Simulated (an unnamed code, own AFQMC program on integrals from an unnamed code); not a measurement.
# ZrSi+ (octet): AFQMC on the coupled-cluster ladder, def2-TZVP

How near does AFQMC come to the top of the ladder for ZrSi+ (octet)?

The runs use the unnamed code, Gaussian basis, and an in-house AFQMC program on its integrals; all values are calculated; def2-TZVP, frozen cores.

To be run: PBE (unrestricted); CCSD(T) on ROHF; CCSDT(Q) on ROHF; r2SCAN (unrestricted); PBE0 (unrestricted); B3LYP (unrestricted); wB97M-V (unrestricted); B2PLYP (unrestricted); Phaseless AFQMC, CISD trial on ROHF; CCSD(T) on UHF; CCSDT(Q) on UHF; Phaseless AFQMC, CISD trial on UHF.

## Step 1: What is computed

The geometry is a PBE0/def2-TZVP stationary point (not a proven minimum) of the parent state, kept for this charge and spin. No spin-orbit coupling is included. Elements past krypton take def2 core potentials.

2 atoms, charge 1, spin multiplicity 8.

Atoms are counted from 1 here; the program's logs count them from 0.

Bond lengths: Zr1–Si2 2.522 Å.

## Step 2: PBE (unrestricted)

in.yaml reads:

```yaml
crystal:
  periodic: [false, false, false]
  atoms:
    - {symbol: Zr, position_ang: [0.000000, 0.000000, 0.000000]}
    - {symbol: Si, position_ang: [0.000000, 0.000000, 2.521600]}
basis:
  gaussian: {orbitals: def2-TZVP}
total_charge: 1
magnetization: {spin_polarized: true, initial_magnetization: 7}
hamiltonian: {xc: {name: PBE}}
output: {orbitals: {seedname: orbitals}}
```

Run with:

```console
$ dft run in.yaml --threads 1 --pin off --events-out ev --progress --plain --max-ram 8192MiB --backend cpu
```

Standard output:

```text
Functional definition: PBE
  name "PBE"
  cite "Perdew, Burke & Ernzerhof, Phys. Rev. Lett. 77, 3865 (1996) doi:10.1103/PhysRevLett.77.3865"
  parent pbe
  parameter kappa = 0.804
  parameter beta = 0.06672455060314922
  exchange = pbe_x(kappa = kappa, mu = beta*pi^2/3)
  correlation = pbe_c(beta = beta)
573 factors; their error is unknown
mean field evaluation 1: about -9128.4286 eV, gradient 3.2e1 eV
mean field evaluation 2: about -9101.3043 eV, gradient 5.8e1 eV
mean field evaluation 4: about -9133.6681 eV, gradient 1.4e1 eV
mean field evaluation 8: about -9135.9986 eV, gradient 3.4e-1 eV
mean field evaluation 16: about -9136.1574 eV, gradient 1.1e-1 eV
mean field evaluation 32: about -9128.4286 eV, gradient 3.2e1 eV
mean field evaluation 64: about -9135.9927 eV, gradient 3.8e0 eV
mean field evaluation 96: about -9136.0690 eV, gradient 6.1e-6 eV
mean field evaluation 128: about -9135.5444 eV, gradient 6.6e-1 eV
mean field evaluation 160: about -9135.9089 eV, gradient 1.3e0 eV
mean field -9136.15099348 eV, -335.7473563047 hartree, gradient 1.0e-5 eV, S^2 15.750630; 20 other end points of the search recorded, 0 dependent functions left out
reference -9136.15103621 eV, -335.7473578750 hartree; 16, 9 occupied and 61, 68 virtual orbitals, 573 factors
Total energy: -9136.15103621 eV, -335.7473578750 hartree
```

Run time: 28 s. Hardware: 1 thread of AMD EPYC 7R13 (Zen 3), shared host; peak memory 1.6 GiB.

From the report: ⟨S²⟩ of the determinant 15.751 (pure octet: 15.75).

## Step 3: CCSD(T) on ROHF

in.yaml reads:

```yaml
crystal:
  periodic: [false, false, false]
  atoms:
    - {symbol: Zr, position_ang: [0.000000, 0.000000, 0.000000]}
    - {symbol: Si, position_ang: [0.000000, 0.000000, 2.521600]}
basis:
  gaussian: {orbitals: def2-TZVP}
total_charge: 1
magnetization: {spin_polarized: false, initial_magnetization: 7}
correlation: {method: ccsd_t, electrons: outside_noble_gas, hamiltonian_folder: ham}
```

Run with:

```console
$ dft run in.yaml --threads 1 --pin off --events-out ev --progress --plain --max-ram 24576MiB --backend cuda --devices 0, --max-vram 18GiB
```

Standard output, cut to the lines that bear on the results:

```text
Functional definition: HF
  name "HF"
  cite "Fock, Z. Phys. 61, 126 (1930) doi:10.1007/BF01340294"
  parent pbe
[...]
584 factors; integrals over basis functions are off by at most 1.3e-3 eV
[...]
mean field -9115.24504787 eV, -334.9790769743 hartree, gradient 3.2e-6 eV, S^2 15.750000; 40 other end points of the search recorded, 0 dependent functions left out
[...]
determinant -9115.24504787 eV, -334.9790769743 hartree, with singles and doubles -9116.82154018 eV, -335.0370119979 hartree
determinant -9115.16355190 eV, -334.9760820527 hartree, with singles and doubles -9116.75713330 eV, -335.0346450887 hartree
determinant -9115.13978808 eV, -334.9752087482 hartree, with singles and doubles -9116.74682063 eV, -335.0342661052 hartree
determinant -9115.01099118 eV, -334.9704755497 hartree, with singles and doubles -9116.70039683 eV, -335.0325600620 hartree
[...]
determinant -9112.40703183 eV, -334.8747818083 hartree, with singles and doubles -9113.92052544 eV, -334.9304016727 hartree
determinant -9112.40068734 eV, -334.8745486526 hartree, with singles and doubles -9113.92411619 eV, -334.9305336304 hartree
determinant -9112.07663360 eV, -334.8626398976 hartree, with singles and doubles -9113.55037914 eV, -334.9167990470 hartree
determinant -9111.88223136 eV, -334.8554957467 hartree, with singles and doubles -9113.36731878 eV, -334.9100717028 hartree
9 core orbitals not correlated: weight in the atoms' cores, before any rotation towards them, 0.996 or more for the frozen orbitals, at most 0.002 for the correlated occupied ones
reference -9115.24504787 eV, -334.9790769743 hartree; 7, 0 occupied and 61, 68 virtual orbitals, 584 factors
second order -1.19503324 eV of doubles, -0.00002137 eV of singles
cycle   1  -1.58990724 eV  change    1.2e-7 eV  update   3.7e-6
perturbative correction -0.03789124 eV, -0.0013924774 hartree
Total energy: -9116.87284635 eV, -335.0388974652 hartree
```

It took 35 s on 1 × NVIDIA H100 80GB HBM3 with 1 thread of AMD EPYC 7R13 (Zen 3), shared host; peak host memory 1.6 GiB.

From the report: correlation -1.6278 eV; T1 0.017; largest double amplitude 0.04.

This run also writes the integrals to the folder ham.

## Step 4: CCSDT(Q) on ROHF

in.yaml: that of step 3 with these lines changed.

```diff
@@ -9,2 +9,2 @@
 magnetization: {spin_polarized: false, initial_magnetization: 7}
-correlation: {method: ccsd_t, electrons: outside_noble_gas, hamiltonian_folder: ham}
+correlation: {method: ccsdt_q, electrons: outside_noble_gas}
```

Launched as before.

Standard output, cut to the lines that bear on the results:

```text
Functional definition: HF
  name "HF"
  cite "Fock, Z. Phys. 61, 126 (1930) doi:10.1007/BF01340294"
  parent pbe
[...]
1028 factors; integrals over basis functions are off by at most 2.0e-7 eV
[...]
mean field -9115.24506363 eV, -334.9790775535 hartree, gradient 3.8e-6 eV, S^2 15.750000; 37 other end points of the search recorded, 0 dependent functions left out
[...]
determinant -9115.24506363 eV, -334.9790775535 hartree, with singles and doubles -9116.82217841 eV, -335.0370354526 hartree
determinant -9115.16356717 eV, -334.9760826138 hartree, with singles and doubles -9116.75722553 eV, -335.0346484782 hartree
determinant -9115.13980322 eV, -334.9752093048 hartree, with singles and doubles -9116.74689256 eV, -335.0342687486 hartree
determinant -9115.01100941 eV, -334.9704762195 hartree, with singles and doubles -9116.70164966 eV, -335.0326061027 hartree
[...]
determinant -9112.40070901 eV, -334.8745494491 hartree, with singles and doubles -9113.92412752 eV, -334.9305340468 hartree
determinant -9112.07665304 eV, -334.8626406117 hartree, with singles and doubles -9113.55038823 eV, -334.9167993813 hartree
determinant -9111.88224932 eV, -334.8554964068 hartree, with singles and doubles -9113.36732662 eV, -334.9100719911 hartree
9 core orbitals not correlated: weight in the atoms' cores, before any rotation towards them, 0.996 or more for the frozen orbitals, at most 0.002 for the correlated occupied ones
reference -9115.24506363 eV, -334.9790775535 hartree; 7, 0 occupied and 61, 68 virtual orbitals, 1028 factors
second order -1.19502070 eV of doubles, -0.00002137 eV of singles
cycle   1  -1.46448096 eV  change   -2.7e-1 eV  update   5.2e-2
[...]
cycle  39  -1.64566512 eV  change   -3.7e-7 eV  update   8.2e-7
perturbative correction -0.00144612 eV, -0.0000531440 hartree
Total energy: -9116.89217488 eV, -335.0396077753 hartree
```

It took 40 s on 1 × NVIDIA H100 80GB HBM3 with 1 thread of AMD EPYC 7R13 (Zen 3), shared host; peak host memory 1.6 GiB.

From the report: correlation -1.6471 eV; T1 0.022; largest double amplitude 0.19.

## Step 5: r2SCAN (unrestricted)

in.yaml: that of step 4 with these lines changed.

```diff
@@ -8,3 +8,3 @@
 total_charge: 1
-magnetization: {spin_polarized: false, initial_magnetization: 7}
-correlation: {method: ccsdt_q, electrons: outside_noble_gas}
+magnetization: {spin_polarized: true, initial_magnetization: 7}
+hamiltonian: {xc: {name: r2SCAN}}
```

Run with:

```console
$ dft run in.yaml --threads 1 --pin off --events-out ev --progress --plain --max-ram 8192MiB --backend cpu
```

Standard output, cut to the lines that bear on the results:

```text
Functional definition: r2SCAN
  name "r2SCAN"
  cite "Furness, Kaplan, Ning, Perdew & Sun, J. Phys. Chem. Lett. 11, 8208 (2020) doi:10.1021/acs.jpclett.0c02405"
  cite "Furness, Kaplan, Ning, Perdew & Sun, J. Phys. Chem. Lett. 11, 9248 (2020) doi:10.1021/acs.jpclett.0c03077"
  parent r2scan
[...]
573 factors; their error is unknown
[...]
mean field -9140.54402485 eV, -335.9087972298 hartree, gradient 1.6e-6 eV, S^2 15.751654; 20 other end points of the search recorded, 0 dependent functions left out
reference -9140.54404104 eV, -335.9087978250 hartree; 16, 9 occupied and 61, 68 virtual orbitals, 573 factors
Total energy: -9140.54404104 eV, -335.9087978250 hartree
```

Wall time 52 s (1 thread of AMD EPYC 7R13 (Zen 3), shared host); peak memory 1.6 GiB.

From the report: ⟨S²⟩ of the determinant 15.752 (pure octet: 15.75).

## Step 6: PBE0 (unrestricted)

in.yaml: that of step 5 with these lines changed.

```diff
@@ -9,2 +9,3 @@
 magnetization: {spin_polarized: true, initial_magnetization: 7}
-hamiltonian: {xc: {name: r2SCAN}}
+hamiltonian: {xc: {name: PBE0}}
+output: {orbitals: {seedname: orbitals}}
```

Launched as before.

Standard output:

```text
Functional definition: PBE0
  name "PBE0"
  cite "Adamo & Barone, J. Chem. Phys. 110, 6158 (1999) doi:10.1063/1.478522"
  cite "Perdew, Burke & Ernzerhof, Phys. Rev. Lett. 77, 3865 (1996) doi:10.1103/PhysRevLett.77.3865"
  parent pbe
  parameter a = 0.25
  parameter kappa = 0.804
  parameter beta = 0.06672455060314922
  exchange = (1 - a)*pbe_x(kappa = kappa, mu = beta*pi^2/3) + a*exact_x
  correlation = pbe_c(beta = beta)
667 factors; their error is unknown
mean field evaluation 1: about -9132.1410 eV, gradient 2.4e1 eV
mean field evaluation 2: about -9129.5825 eV, gradient 3.0e1 eV
mean field evaluation 4: about -9136.3251 eV, gradient 1.2e0 eV
mean field evaluation 8: about -9136.3884 eV, gradient 2.7e-2 eV
mean field evaluation 16: about -9136.4331 eV, gradient 4.4e-1 eV
mean field evaluation 32: about -9136.0570 eV, gradient 3.6e0 eV
mean field -9136.56864245 eV, -335.7627046212 hartree, gradient 8.2e-6 eV, S^2 15.751155; 6 other end points of the search recorded, 0 dependent functions left out
reference -9136.56867466 eV, -335.7627058049 hartree; 16, 9 occupied and 61, 68 virtual orbitals, 667 factors
Total energy: -9136.56867466 eV, -335.7627058049 hartree
```

Run time: 12 s. Hardware: 1 thread of AMD EPYC 7R13 (Zen 3), shared host; peak memory 1.7 GiB.

From the report: ⟨S²⟩ of the determinant 15.751 (pure octet: 15.75).

## Step 7: B3LYP (unrestricted)

in.yaml: that of step 6 with these lines changed.

```diff
@@ -9,3 +9,2 @@
 magnetization: {spin_polarized: true, initial_magnetization: 7}
-hamiltonian: {xc: {name: PBE0}}
-output: {orbitals: {seedname: orbitals}}
+hamiltonian: {xc: {name: B3LYP}}
```

The command is unchanged.

Standard output, cut to the lines that bear on the results:

```text
Functional definition: B3LYP
  name "B3LYP"
  cite "Stephens, Devlin, Chabalowski & Frisch, J. Phys. Chem. 98, 11623 (1994) doi:10.1021/j100096a001"
  cite "Becke, Phys. Rev. A 38, 3098 (1988) doi:10.1103/PhysRevA.38.3098"
  cite "Lee, Yang & Parr, Phys. Rev. B 37, 785 (1988) doi:10.1103/PhysRevB.37.785"
  cite "Vosko, Wilk & Nusair, Can. J. Phys. 58, 1200 (1980) doi:10.1139/p80-159"
[...]
616 factors; their error is unknown
[...]
mean field -9140.43637858 eV, -335.9048413025 hartree, gradient 7.1e-6 eV, S^2 15.750673; 12 other end points of the search recorded, 0 dependent functions left out
reference -9140.43660174 eV, -335.9048495033 hartree; 16, 9 occupied and 61, 68 virtual orbitals, 616 factors
Total energy: -9140.43660174 eV, -335.9048495033 hartree
```

It took 23 s on 1 thread of AMD EPYC 7R13 (Zen 3), shared host; peak memory 1.7 GiB.

From the report: ⟨S²⟩ of the determinant 15.751 (pure octet: 15.75).

## Step 8: wB97M-V (unrestricted)

in.yaml: that of step 7 with these lines changed.

```diff
@@ -9,2 +9,3 @@
 magnetization: {spin_polarized: true, initial_magnetization: 7}
-hamiltonian: {xc: {name: B3LYP}}
+hamiltonian: {xc: {name: wB97M-V}}
+output: {orbitals: {seedname: orbitals}}
```

Same command.

Standard output, cut to the lines that bear on the results:

```text
Functional definition: wB97M-V
  name "wB97M-V"
  cite "Mardirossian & Head-Gordon, J. Chem. Phys. 144, 214110 (2016) doi:10.1063/1.4952647"
  cite "Becke, J. Chem. Phys. 107, 8554 (1997) doi:10.1063/1.475007"
  cite "Vydrov & Van Voorhis, J. Chem. Phys. 133, 244103 (2010) doi:10.1063/1.3521275"
  # Of w^i u^j: cxij and so on, Table III.
[...]
  gx(w, u) = 1 - cx + cx01*u + cx10*w
  gss(w, u) = css00 + css04*u^4 + css10*w + css20*w^2 + css43*w^4*u^3
  gos(w, u) = cos00 + cos10*w + (cos20 + cos21*u)*w^2 + (cos60 + cos61*u)*w^6
[...]
      + integral(e_c_pw_mod_opposite_spin*gos(b97_w_opposite, b97_u_opposite)) + vv10(b, c)
604 factors; their error is unknown
148 factors; integrals over basis functions are off by at most 1.1e-4 eV
[...]
mean field -9136.75887299 eV, -335.7696954648 hartree, gradient 9.8e-6 eV, S^2 15.751211; 7 other end points of the search recorded, 0 dependent functions left out
reference -9136.75891217 eV, -335.7696969047 hartree; 16, 9 occupied and 61, 68 virtual orbitals, 604 factors
Total energy: -9136.75891217 eV, -335.7696969047 hartree
```

Run time: 47 s. Hardware: 1 thread of AMD EPYC 7R13 (Zen 3), shared host; peak memory 1.7 GiB.

From the report: ⟨S²⟩ of the determinant 15.751 (pure octet: 15.75).

## Step 9: B2PLYP (unrestricted)

in.yaml: that of step 8 with these lines changed.

```diff
@@ -9,3 +9,3 @@
 magnetization: {spin_polarized: true, initial_magnetization: 7}
-hamiltonian: {xc: {name: wB97M-V}}
-output: {orbitals: {seedname: orbitals}}
+hamiltonian: {xc: {name: B2PLYP}}
+correlation: {electrons: outside_noble_gas}
```

Same command.

Standard output, cut to the lines that bear on the results:

```text
Functional definition: B2PLYP
  name "B2PLYP"
  cite "Grimme, J. Chem. Phys. 124, 034108 (2006) doi:10.1063/1.2148954"
  cite "Becke, Phys. Rev. A 38, 3098 (1988) doi:10.1103/PhysRevA.38.3098"
  cite "Lee, Yang & Parr, Phys. Rev. B 37, 785 (1988) doi:10.1103/PhysRevB.37.785"
[...]
584 factors; integrals over basis functions are off by at most 1.3e-3 eV
[...]
mean field -9131.70496850 eV, -335.5839679005 hartree, gradient 1.9e-6 eV, S^2 15.751703; 8 other end points of the search recorded, 0 dependent functions left out
9 core orbitals not correlated: weight in the atoms' cores, before any rotation towards them, 0.997 or more for the frozen orbitals, at most 0.002 for the correlated occupied ones
reference -9131.70511256 eV, -335.5839731946 hartree; 7, 0 occupied and 61, 68 virtual orbitals, 584 factors
second order -1.56728540 eV of doubles, -0.00000000 eV of singles
Total energy: -9132.12827962 eV, -335.5995242972 hartree
```

Wall time 19 s (1 thread of AMD EPYC 7R13 (Zen 3), shared host); peak memory 1.7 GiB.

From the report: ⟨S²⟩ of the determinant 15.752 (pure octet: 15.75).

## Step 10: Phaseless AFQMC, CISD trial on ROHF

It reads the integrals that the CCSD(T) run on this determinant wrote.

Run with:

```console
$ afqmc ham --method phaseless --trial cisd --walkers 3800 --populations 20 --least-time 60 --time-step 0.005 --steps-per-block 50 --equilibration-blocks 40 --max-blocks 4000 --target-error 0.00016 --factor-cut 1e-05 --start spin_pure --seed 8244 --release-times 0.24,0.51,0.99,1.62,2.4 --release-step 0.03 --release-every 3 --taylor-order 6
```

Standard output:

```text
orbitals 68  electrons 7 0  factors 515 of 584
reference energy -334.97907697 Eh
CCSD correlation -0.05842809 Eh in 19 cycles, weight of the determinant in the CISD state 0.9447
energy of the start -335.037505 Eh
 block  time / (1/Eh)  mean weight  energy / Eh
     1     0.250  0.9998  -335.037369
     2     0.500  0.9998  -335.037511
     3     0.750  1.0000  -335.037734
     4     1.000  1.0000  -335.037972
     5     1.250  1.0000  -335.038196
     6     1.500  1.0000  -335.038397
     7     1.750  1.0001  -335.038535
     8     2.000  0.9999  -335.038583
     9     2.250  0.9999  -335.038752
    10     2.500  1.0000  -335.038832
    11     2.750  1.0000  -335.038845
    13     3.250  1.0000  -335.039011
    15     3.750  1.0000  -335.039038
    17     4.250  0.9999  -335.039202
    19     4.750  1.0000  -335.039183
    21     5.250  0.9998  -335.039069
    23     5.750  1.0001  -335.039085
    25     6.250  0.9999  -335.038993
    27     6.750  1.0000  -335.039040
    29     7.250  1.0000  -335.038973
    31     7.750  1.0000  -335.039109
    33     8.250  0.9996  -335.039024
    35     8.750  1.0000  -335.039156
    37     9.250  0.9998  -335.039033
    39     9.750  1.0000  -335.039183
    41    10.250  0.9998  -335.038957
    43    10.750  1.0003  -335.039070
    45    11.250  0.9999  -335.039154
    47    11.750  0.9999  -335.039192
    49    12.250  0.9999  -335.039241
    51    12.750  0.9997  -335.039231
    53    13.250  1.0000  -335.039161
    55    13.750  0.9997  -335.039044
    57    14.250  1.0002  -335.039056
    59    14.750  1.0001  -335.039342
    61    15.250  1.0003  -335.039257
    63    15.750  1.0001  -335.039238
    65    16.250  1.0002  -335.039201
    67    16.750  1.0000  -335.039010
    69    17.250  0.9998  -335.039054
    71    17.750  1.0001  -335.038860
    73    18.250  0.9997  -335.038915
    75    18.750  1.0002  -335.038880
    77    19.250  0.9999  -335.039173
    79    19.750  0.9998  -335.039088
    81    20.250  1.0002  -335.039174
    83    20.750  0.9999  -335.039438
    85    21.250  1.0000  -335.039172
    87    21.750  0.9997  -335.038904
    89    22.250  1.0000  -335.038907
error from the spread of 20 populations
released: time / (1/Eh)  energy / Eh  error  mean overlap
  0.24  -335.039179  0.000058  0.9994
  0.51  -335.039163  0.000049  1.0009
  0.99  -334.925475  0.113752  0.9992
  1.62  -335.039239  0.000030  0.9961
  2.40  -335.039405  0.000043  0.9892
energy -335.039078 +/- 0.000039 Eh
```

Energy -9116.8778 ± 0.0011 eV. Caveats: constraint bias not in the error.

## Step 11: CCSD(T) on UHF

in.yaml: that of step 9 with these lines changed.

```diff
@@ -9,3 +9,2 @@
 magnetization: {spin_polarized: true, initial_magnetization: 7}
-hamiltonian: {xc: {name: B2PLYP}}
-correlation: {electrons: outside_noble_gas}
+correlation: {method: ccsd_t, electrons: outside_noble_gas, hamiltonian_folder: ham}
```

Run with:

```console
$ dft run in.yaml --threads 1 --pin off --events-out ev --progress --plain --max-ram 24576MiB --backend cuda --devices 0, --max-vram 18GiB
```

Standard output, cut to the lines that bear on the results:

```text
Functional definition: HF
  name "HF"
  cite "Fock, Z. Phys. 61, 126 (1930) doi:10.1007/BF01340294"
  parent pbe
[...]
584 factors; integrals over basis functions are off by at most 1.3e-3 eV
[...]
mean field -9115.35729056 eV, -334.9832018169 hartree, gradient 4.0e-6 eV, S^2 15.754513; 37 other end points of the search recorded, 0 dependent functions left out
determinant -9115.35729056 eV, -334.9832018169 hartree, with singles and doubles -9116.92385547 eV, -335.0407720157 hartree
determinant -9115.27200315 eV, -334.9800675626 hartree, with singles and doubles -9116.85420086 eV, -335.0382122560 hartree
determinant -9115.24613978 eV, -334.9791171013 hartree, with singles and doubles -9116.84149128 eV, -335.0377451875 hartree
determinant -9115.11259437 eV, -334.9742093979 hartree, with singles and doubles -9116.78670626 eV, -335.0357318750 hartree
[...]
determinant -9115.35729056 eV, -334.9832018169 hartree, with singles and doubles -9116.93632418 eV, -335.0412302323 hartree
determinant -9115.27200315 eV, -334.9800675626 hartree, with singles and doubles -9116.87179082 eV, -335.0388586750 hartree
determinant -9115.24613978 eV, -334.9791171013 hartree, with singles and doubles -9116.85959308 eV, -335.0384104163 hartree
determinant -9115.11259437 eV, -334.9742093979 hartree, with singles and doubles -9116.80504119 eV, -335.0364056713 hartree
9 core orbitals not correlated: weight in the atoms' cores, before any rotation towards them, 0.996 or more for the frozen orbitals, at most 0.002 for the correlated occupied ones
reference -9115.35729056 eV, -334.9832018169 hartree; 7, 0 occupied and 61, 68 virtual orbitals, 584 factors
second order -1.18717967 eV of doubles, -0.00000000 eV of singles
cycle   1  -1.57903416 eV  change   -5.3e-7 eV  update   5.5e-6
perturbative correction -0.03707910 eV, -0.0013626320 hartree
Total energy: -9116.97340382 eV, -335.0425928839 hartree
```

It took 38 s on 1 × NVIDIA H100 80GB HBM3 with 1 thread of AMD EPYC 7R13 (Zen 3), shared host; peak host memory 1.7 GiB.

From the report: ⟨S²⟩ of the determinant 15.755 (pure octet: 15.75); correlation -1.6161 eV; T1 0.016; largest double amplitude 0.03.

This run also writes the integrals to the folder ham.

(Part 1 of 2 ends here.)
